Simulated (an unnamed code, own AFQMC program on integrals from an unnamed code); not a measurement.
**AuSi+ (triplet): AFQMC on the coupled-cluster ladder at distance Au1–Si2 = 5.017 Å, def2-SVP**

How near does AFQMC come to the top of the ladder for AuSi+ (triplet)?

Computed with the unnamed code, Gaussian basis, and an in-house AFQMC program on its integrals; all values are calculated. Level: def2-SVP, frozen cores.

Plan: PBE (unrestricted); r2SCAN (unrestricted); PBE0 (unrestricted); B3LYP (unrestricted); wB97M-V (unrestricted); B2PLYP (unrestricted); CCSD(T) on UHF; Phaseless AFQMC, CISD trial on UHF; Phaseless AFQMC, single-determinant trial on UHF.

## Step 1: The system

The geometry derives from a PBE0/def2-TZVP stationary point (not a proven minimum). One bond is set to the value named and the two fragments are kept rigid. No spin-orbit coupling is included. Elements past krypton take def2 core potentials.

2 atoms, charge 1, spin multiplicity 3.

Atoms are counted from 1 here; the program's logs count them from 0.

No contacts short enough for the rule that draws bonds.

## Step 2: PBE (unrestricted)

Contents of in.yaml:

```yaml
crystal:
  periodic: [false, false, false]
  atoms:
    - {symbol: Au, position_ang: [0.000000, 0.000000, 0.000000]}
    - {symbol: Si, position_ang: [0.000000, 0.000000, 5.017000]}
basis:
  gaussian: {orbitals: def2-SVP}
total_charge: 1
magnetization: {spin_polarized: true, initial_magnetization: 2}
hamiltonian: {xc: {name: PBE}}
output: {orbitals: {seedname: orbitals}}
```

Run with:

```sh
dft run in.yaml --threads 1 --pin off --events-out ev --progress --plain --max-ram 1382MiB
```

Standard output:

```text
Functional definition: PBE
  name "PBE"
  cite "Perdew, Burke & Ernzerhof, Phys. Rev. Lett. 77, 3865 (1996) doi:10.1103/PhysRevLett.77.3865"
  parent pbe
  parameter kappa = 0.804
  parameter beta = 0.06672455060314922
  exchange = pbe_x(kappa = kappa, mu = beta*pi^2/3)
  correlation = pbe_c(beta = beta)
516 factors; their error is unknown
mean field evaluation 1: about -11545.7895 eV, gradient 3.6e1 eV
mean field evaluation 2: about -11080.8963 eV, gradient 2.0e2 eV
mean field evaluation 4: about -11350.9571 eV, gradient 9.4e1 eV
mean field evaluation 8: about -11552.5895 eV, gradient 7.6e0 eV
mean field evaluation 16: about -11553.6876 eV, gradient 1.8e-1 eV
mean field evaluation 32: about -11545.7895 eV, gradient 3.6e1 eV
mean field evaluation 64: about -11531.4562 eV, gradient 2.9e1 eV
mean field evaluation 96: about -11553.6569 eV, gradient 5.6e-2 eV
mean field evaluation 128: about -11553.1584 eV, gradient 7.3e-1 eV
mean field evaluation 160: about -11553.3962 eV, gradient 2.2e-1 eV
mean field evaluation 192: about -11553.4471 eV, gradient 2.9e0 eV
mean field -11553.65707917 eV, -424.5890663095 hartree, gradient 1.4e-6 eV, S^2 2.003474; 9 other end points of the search recorded, 0 dependent functions left out
reference -11553.65712670 eV, -424.5890680562 hartree; 17, 15 occupied and 33, 35 virtual orbitals, 516 factors
Total energy: -11553.65712670 eV, -424.5890680562 hartree
```

Wall time 7.5 s (1 thread of Intel Xeon 6975P-C (Granite Rapids), shared host).

From the report: ⟨S²⟩ of the determinant 2.003 (pure triplet: 2.00).

## Step 3: r2SCAN (unrestricted)

in.yaml: that of step 2 with these lines changed.

```diff
@@ -9,3 +9,2 @@
 magnetization: {spin_polarized: true, initial_magnetization: 2}
-hamiltonian: {xc: {name: PBE}}
-output: {orbitals: {seedname: orbitals}}
+hamiltonian: {xc: {name: r2SCAN}}
```

Launched as before.

Standard output (excerpt; [...] marks lines left out):

```text
Functional definition: r2SCAN
  name "r2SCAN"
  cite "Furness, Kaplan, Ning, Perdew & Sun, J. Phys. Chem. Lett. 11, 8208 (2020) doi:10.1021/acs.jpclett.0c02405"
  cite "Furness, Kaplan, Ning, Perdew & Sun, J. Phys. Chem. Lett. 11, 9248 (2020) doi:10.1021/acs.jpclett.0c03077"
  parent r2scan
[...]
516 factors; their error is unknown
[...]
mean field -11557.08004109 eV, -424.7148578397 hartree, gradient 5.4e-6 eV, S^2 2.008011; 7 other end points of the search recorded, 0 dependent functions left out
reference -11557.08005968 eV, -424.7148585232 hartree; 17, 15 occupied and 33, 35 virtual orbitals, 516 factors
Total energy: -11557.08005968 eV, -424.7148585232 hartree
```

Run time: 18 s. Hardware: 1 thread of Intel Xeon 6975P-C (Granite Rapids), shared host.

From the report: ⟨S²⟩ of the determinant 2.008 (pure triplet: 2.00).

## Step 4: PBE0 (unrestricted)

in.yaml: that of step 3 with these lines changed.

```diff
@@ -9,2 +9,3 @@
 magnetization: {spin_polarized: true, initial_magnetization: 2}
-hamiltonian: {xc: {name: r2SCAN}}
+hamiltonian: {xc: {name: PBE0}}
+output: {orbitals: {seedname: orbitals}}
```

Same command.

Standard output (excerpt; [...] marks lines left out):

```text
Functional definition: PBE0
  name "PBE0"
  cite "Adamo & Barone, J. Chem. Phys. 110, 6158 (1999) doi:10.1063/1.478522"
  cite "Perdew, Burke & Ernzerhof, Phys. Rev. Lett. 77, 3865 (1996) doi:10.1103/PhysRevLett.77.3865"
  parent pbe
[...]
492 factors; integrals over basis functions are off by at most 2.0e-4 eV
[...]
mean field -11553.03937215 eV, -424.5663659951 hartree, gradient 2.4e-6 eV, S^2 2.004514; 11 other end points of the search recorded, 0 dependent functions left out
reference -11553.03940715 eV, -424.5663672814 hartree; 17, 15 occupied and 33, 35 virtual orbitals, 492 factors
Total energy: -11553.03940715 eV, -424.5663672814 hartree
```

It took 7.5 s on 1 thread of Intel Xeon 6975P-C (Granite Rapids), shared host.

From the report: ⟨S²⟩ of the determinant 2.005 (pure triplet: 2.00).

## Step 5: B3LYP (unrestricted)

in.yaml: that of step 4 with these lines changed.

```diff
@@ -9,3 +9,2 @@
 magnetization: {spin_polarized: true, initial_magnetization: 2}
-hamiltonian: {xc: {name: PBE0}}
-output: {orbitals: {seedname: orbitals}}
+hamiltonian: {xc: {name: B3LYP}}
```

The command is unchanged.

Standard output (excerpt; [...] marks lines left out):

```text
Functional definition: B3LYP
  name "B3LYP"
  cite "Stephens, Devlin, Chabalowski & Frisch, J. Phys. Chem. 98, 11623 (1994) doi:10.1021/j100096a001"
  cite "Becke, Phys. Rev. A 38, 3098 (1988) doi:10.1103/PhysRevA.38.3098"
  cite "Lee, Yang & Parr, Phys. Rev. B 37, 785 (1988) doi:10.1103/PhysRevB.37.785"
  cite "Vosko, Wilk & Nusair, Can. J. Phys. 58, 1200 (1980) doi:10.1139/p80-159"
[...]
492 factors; integrals over basis functions are off by at most 2.0e-4 eV
[...]
mean field -11558.57693874 eV, -424.7698678137 hartree, gradient 1.3e-6 eV, S^2 2.003397; 9 other end points of the search recorded, 0 dependent functions left out
reference -11558.57717198 eV, -424.7698763853 hartree; 17, 15 occupied and 33, 35 virtual orbitals, 492 factors
Total energy: -11558.57717198 eV, -424.7698763853 hartree
```

It took 9 s on 1 thread of Intel Xeon 6975P-C (Granite Rapids), shared host.

From the report: ⟨S²⟩ of the determinant 2.003 (pure triplet: 2.00).

## Step 6: wB97M-V (unrestricted)

in.yaml: that of step 5 with these lines changed.

```diff
@@ -9,2 +9,3 @@
 magnetization: {spin_polarized: true, initial_magnetization: 2}
-hamiltonian: {xc: {name: B3LYP}}
+hamiltonian: {xc: {name: wB97M-V}}
+output: {orbitals: {seedname: orbitals}}
```

Launched as before.

Standard output (excerpt; [...] marks lines left out):

```text
Functional definition: wB97M-V
  name "wB97M-V"
  cite "Mardirossian & Head-Gordon, J. Chem. Phys. 144, 214110 (2016) doi:10.1063/1.4952647"
  cite "Becke, J. Chem. Phys. 107, 8554 (1997) doi:10.1063/1.475007"
  cite "Vydrov & Van Voorhis, J. Chem. Phys. 133, 244103 (2010) doi:10.1063/1.3521275"
  # Of w^i u^j: cxij and so on, Table III.
[...]
  gx(w, u) = 1 - cx + cx01*u + cx10*w
  gss(w, u) = css00 + css04*u^4 + css10*w + css20*w^2 + css43*w^4*u^3
  gos(w, u) = cos00 + cos10*w + (cos20 + cos21*u)*w^2 + (cos60 + cos61*u)*w^6
[...]
      + integral(e_c_pw_mod_opposite_spin*gos(b97_w_opposite, b97_u_opposite)) + vv10(b, c)
492 factors; integrals over basis functions are off by at most 2.0e-4 eV
152 factors; integrals over basis functions are off by at most 1.8e-5 eV
[...]
mean field -11553.54926894 eV, -424.5851043564 hartree, gradient 1.8e-6 eV, S^2 2.001774; 7 other end points of the search recorded, 0 dependent functions left out
reference -11553.54931253 eV, -424.5851059584 hartree; 17, 15 occupied and 33, 35 virtual orbitals, 492 factors
Total energy: -11553.54931253 eV, -424.5851059584 hartree
```

Wall time 16 s (1 thread of Intel Xeon 6975P-C (Granite Rapids), shared host); peak memory 0.26 GiB.

From the report: ⟨S²⟩ of the determinant 2.002 (pure triplet: 2.00).

## Step 7: B2PLYP (unrestricted)

in.yaml: that of step 6 with these lines changed.

```diff
@@ -9,3 +9,3 @@
 magnetization: {spin_polarized: true, initial_magnetization: 2}
-hamiltonian: {xc: {name: wB97M-V}}
-output: {orbitals: {seedname: orbitals}}
+hamiltonian: {xc: {name: B2PLYP}}
+correlation: {electrons: outside_noble_gas}
```

Launched as before.

Standard output (excerpt; [...] marks lines left out):

```text
Functional definition: B2PLYP
  name "B2PLYP"
  cite "Grimme, J. Chem. Phys. 124, 034108 (2006) doi:10.1063/1.2148954"
  cite "Becke, Phys. Rev. A 38, 3098 (1988) doi:10.1103/PhysRevA.38.3098"
  cite "Lee, Yang & Parr, Phys. Rev. B 37, 785 (1988) doi:10.1103/PhysRevB.37.785"
[...]
492 factors; integrals over basis functions are off by at most 2.0e-4 eV
[...]
mean field -11544.19809167 eV, -424.2414549303 hartree, gradient 5.6e-6 eV, S^2 2.005724; 8 other end points of the search recorded, 0 dependent functions left out
9 core orbitals not correlated: weight in the atoms' cores, before any rotation towards them, 1.000 or more for the frozen orbitals, at most 0.000 for the correlated occupied ones
reference -11544.19823663 eV, -424.2414602574 hartree; 8, 6 occupied and 33, 35 virtual orbitals, 492 factors
second order -9.17296170 eV of doubles, -0.00000000 eV of singles
Total energy: -11546.67493628 eV, -424.3324772911 hartree
```

Run time: 6 s. Hardware: 1 thread of Intel Xeon 6975P-C (Granite Rapids), shared host.

From the report: ⟨S²⟩ of the determinant 2.006 (pure triplet: 2.00).

## Step 8: CCSD(T) on UHF

in.yaml: that of step 7 with these lines changed.

```diff
@@ -9,3 +9,2 @@
 magnetization: {spin_polarized: true, initial_magnetization: 2}
-hamiltonian: {xc: {name: B2PLYP}}
-correlation: {electrons: outside_noble_gas}
+correlation: {method: ccsd_t, electrons: outside_noble_gas, hamiltonian_folder: ham}
```

Same command.

Standard output (excerpt; [...] marks lines left out):

```text
Functional definition: HF
  name "HF"
  cite "Fock, Z. Phys. 61, 126 (1930) doi:10.1007/BF01340294"
  parent pbe
[...]
492 factors; integrals over basis functions are off by at most 2.0e-4 eV
[...]
mean field -11517.61758455 eV, -423.2646393105 hartree, gradient 6.1e-6 eV, S^2 2.012109; 36 other end points of the search recorded, 0 dependent functions left out
determinant -11517.61758455 eV, -423.2646393105 hartree, with singles and doubles -11525.50455627 eV, -423.5544801753 hartree
determinant -11517.61484981 eV, -423.2645388109 hartree, with singles and doubles -11525.51672781 eV, -423.5549274711 hartree
determinant -11517.61481832 eV, -423.2645376536 hartree, with singles and doubles -11525.53570590 eV, -423.5556249032 hartree
determinant -11517.47162922 eV, -423.2592755511 hartree, with singles and doubles -11525.44119411 eV, -423.5521516589 hartree
[...]
determinant -11517.61484981 eV, -423.2645388109 hartree, with singles and doubles -11525.50360041 eV, -423.5544450480 hartree
determinant -11517.61481832 eV, -423.2645376536 hartree, with singles and doubles -11525.50572033 eV, -423.5545229539 hartree
determinant -11517.47162922 eV, -423.2592755511 hartree, with singles and doubles -11525.44163239 eV, -423.5521677653 hartree
9 core orbitals not correlated: weight in the atoms' cores, before any rotation towards them, 1.000 or more for the frozen orbitals, at most 0.000 for the correlated occupied ones
reference -11517.61758455 eV, -423.2646393105 hartree; 8, 6 occupied and 33, 35 virtual orbitals, 492 factors
second order -7.59745200 eV of doubles, -0.00000000 eV of singles
cycle   1  -7.45345853 eV  change   -3.3e-1 eV  update   8.4e-2
[...]
cycle  17  -7.89337860 eV  change   -1.7e-6 eV  update   3.8e-6
perturbative correction -0.13087514 eV, -0.0048095727 hartree
WARN: these amplitudes may be one of several solutions (largest doubles amplitude 0.11, level shift 2.63 eV)
Total energy: -11525.64183829 eV, -423.5595251964 hartree
```

Run time: 21 s. Hardware: 1 thread of Intel Xeon 6975P-C (Granite Rapids), shared host.

From the report: ⟨S²⟩ of the determinant 2.012 (pure triplet: 2.00); correlation -8.0243 eV; T1 0.060; largest double amplitude 0.11. The report flags that the cluster equations may have other roots.

This run also writes the integrals to the folder ham.

## Step 9: Phaseless AFQMC, CISD trial on UHF

It reads the integrals that the CCSD(T) run on this determinant wrote.

Run with:

```sh
afqmc ham --method phaseless --trial cisd --walkers 60 --populations 1 --least-time 40 --time-step 0.005 --steps-per-block 50 --equilibration-blocks 40 --max-blocks 300 --target-error 0.0009 --factor-cut 1e-05 --start spin_pure --seed 9169 --release-times 0.24,0.6,1.2,1.8,2.6 --release-step 0.04 --release-every 4 --taylor-order 6
```

Standard output:

```text
orbitals 41  electrons 8 6  factors 293 of 492
reference energy -423.26463931 Eh
CCSD correlation -0.29007631 Eh in 16 cycles, weight of the determinant in the CISD state 0.8096
energy of the start -423.554387 Eh
 block  time / (1/Eh)  mean weight  energy / Eh
     1     0.250  1.0009  -423.548817
     2     0.500  1.0006  -423.549626
     3     0.750  0.9991  -423.551044
     4     1.000  1.0039  -423.551107
     5     1.250  1.0024  -423.555108
     6     1.500  1.0007  -423.553958
     7     1.750  0.9975  -423.557899
     8     2.000  1.0016  -423.558121
     9     2.250  0.9990  -423.563576
    10     2.500  1.0005  -423.558570
    13     3.250  0.9987  -423.564976
    19     4.750  0.9999  -423.568880
    25     6.250  1.0016  -423.560472
    31     7.750  1.0005  -423.554695
    37     9.250  1.0019  -423.558046
    43    10.750  0.9976  -423.568300
    49    12.250  1.0015  -423.562538
    55    13.750  0.9988  -423.584281
    61    15.250  0.9997  -423.570379
    67    16.750  0.9983  -423.557645
    73    18.250  0.9955  -423.559893
    79    19.750  1.0015  -423.587321
    85    21.250  1.0000  -423.565367
    91    22.750  0.9997  -423.556523
    97    24.250  0.9984  -423.556644
   103    25.750  1.0021  -423.565299
   109    27.250  1.0009  -423.559509
   115    28.750  1.0058  -423.574116
   121    30.250  0.9978  -423.550306
   127    31.750  0.9967  -423.548676
   133    33.250  0.9968  -423.558740
   139    34.750  1.0008  -423.566705
   145    36.250  1.0025  -423.562778
   151    37.750  1.0038  -423.563758
   157    39.250  0.9976  -423.557368
   163    40.750  1.0023  -423.571328
   169    42.250  0.9988  -423.561392
   175    43.750  0.9981  -423.549677
   181    45.250  0.9986  -423.566628
   187    46.750  0.9985  -423.561226
   193    48.250  0.9997  -423.552385
   199    49.750  0.9997  -423.560514
   205    51.250  0.9984  -423.555841
   211    52.750  0.9998  -423.566258
   217    54.250  0.9968  -423.561745
   223    55.750  0.9997  -423.546974
   229    57.250  0.9962  -423.560526
   235    58.750  1.0008  -423.558309
blocks merged  error / Eh  count
     1  0.000575  200
     2  0.000689  100
     4  0.000777  50
     8  0.000872  25
    16  0.000945  12
released: time / (1/Eh)  energy / Eh  error  mean overlap
  0.24  -423.560111  0.001438  1.0016
  0.60  -423.560826  0.001307  0.9878
  1.20  -423.558426  0.001835  0.9914
  1.80  -423.556436  0.002179  0.9600
  2.60  -423.557728  0.003726  0.9656
energy -423.560629 +/- 0.000872 Eh
```

Energy -11525.6719 ± 0.0237 eV. Caveats: constraint bias not in the error; other roots.

## Step 10: Phaseless AFQMC, single-determinant trial on UHF

It reads the integrals that the CCSD(T) run on this determinant wrote.

Run with:

```sh
afqmc ham --method phaseless --trial hf --walkers 120 --populations 1 --least-time 40 --time-step 0.005 --steps-per-block 20 --equilibration-blocks 160 --max-blocks 600 --target-error 0.0027 --factor-cut 1e-05 --start spin_pure --seed 9415 --taylor-order 6
```

Standard output:

```text
orbitals 41  electrons 8 6  factors 293 of 492
reference energy -423.26463931 Eh
CCSD correlation -0.29007631 Eh in 16 cycles, weight of the determinant in the CISD state 0.8096
energy of the start -423.264784 Eh
 block  time / (1/Eh)  mean weight  energy / Eh
     1     0.100  1.0028  -423.344172
     2     0.200  1.0028  -423.403468
     3     0.300  1.0042  -423.441805
     4     0.400  1.0014  -423.445961
     5     0.500  1.0023  -423.478004
     6     0.600  1.0002  -423.507240
     7     0.700  1.0024  -423.528739
     8     0.800  1.0012  -423.508958
     9     0.900  1.0022  -423.543130
    10     1.000  1.0014  -423.535996
    15     1.500  0.9984  -423.533574
    29     2.900  0.9996  -423.541674
    43     4.300  1.0007  -423.600393
    57     5.700  0.9974  -423.525547
    71     7.100  1.0023  -423.561543
    85     8.500  1.0005  -423.536215
    99     9.900  0.9995  -423.564982
   113    11.300  0.9998  -423.548083
   127    12.700  0.9996  -423.558766
   141    14.100  1.0013  -423.583664
   155    15.500  1.0003  -423.550808
   169    16.900  0.9987  -423.569320
   183    18.300  1.0017  -423.560124
   197    19.700  0.9996  -423.530140
   211    21.100  1.0004  -423.535646
   225    22.500  0.9979  -423.540222
   239    23.900  0.9991  -423.529700
   253    25.300  0.9986  -423.585923
   267    26.700  1.0002  -423.540934
   281    28.100  1.0022  -423.569205
   295    29.500  1.0008  -423.565679
   309    30.900  1.0043  -423.538983
   323    32.300  1.0016  -423.552853
   337    33.700  0.9981  -423.547077
   351    35.100  1.0005  -423.559571
   365    36.500  0.9995  -423.554769
   379    37.900  1.0018  -423.521912
   393    39.300  1.0009  -423.540181
   407    40.700  1.0048  -423.555470
   421    42.100  1.0004  -423.551100
   435    43.500  1.0011  -423.546038
   449    44.900  0.9983  -423.542371
   463    46.300  1.0021  -423.561128
   477    47.700  1.0007  -423.545297
   491    49.100  0.9996  -423.542773
   505    50.500  1.0004  -423.551364
   519    51.900  0.9992  -423.544205
   533    53.300  0.9960  -423.590335
   547    54.700  1.0014  -423.517903
blocks merged  error / Eh  count
     1  0.000993  400
     2  0.001282  200
     4  0.001652  100
     8  0.001969  50
    16  0.002304  25
    32  0.002392  12
energy -423.551340 +/- 0.002304 Eh
```

Energy -11525.4191 ± 0.0627 eV. Caveats: constraint bias not in the error; other roots.

## Step 11: All levels side by side

On the UHF determinant, counted from CCSD(T) (a yardstick, not exact):

| level | energy (eV) | from CCSD(T) (kcal/mol) | statistical error (kcal/mol) |
| --- | --- | --- | --- |
| HF | -11517.6176 | +185.04 |  |
| MP2 | -11525.2150 | +9.84 |  |
| CCSD | -11525.5110 | +3.02 |  |
| CCSD(T) | -11525.6418 | 0.00 |  |
| Phaseless AFQMC, CISD trial, step 0.005, 60 walkers | -11525.6719 | -0.69 | 0.55 |
| Phaseless AFQMC, single-determinant trial, step 0.005, 120 walkers | -11525.4191 | +5.14 | 1.45 |

The functionals' totals stand on their own zeros and serve differences with other points: PBE -11553.657 eV; r2SCAN -11557.080 eV; PBE0 -11553.039 eV; B3LYP -11558.577 eV; wB97M-V -11553.549 eV; B2PLYP -11546.675 eV.

## Step 12: Summary of results

| quantity | value |
| --- | --- |
| Phaseless AFQMC, CISD trial on UHF from CCSD(T) | -0.69 ± 0.55 kcal/mol |
| Phaseless AFQMC, single-determinant trial on UHF from CCSD(T) | +5.14 ± 1.45 kcal/mol |

What this shows: On UHF the phaseless walk with the CISD trial lies -0.69 kcal/mol from CCSD(T), within three error bars. Error bars are statistical and leave out the constraint, the time step and what remains of the start. Au carries a core potential, and spin-orbit coupling is left out.
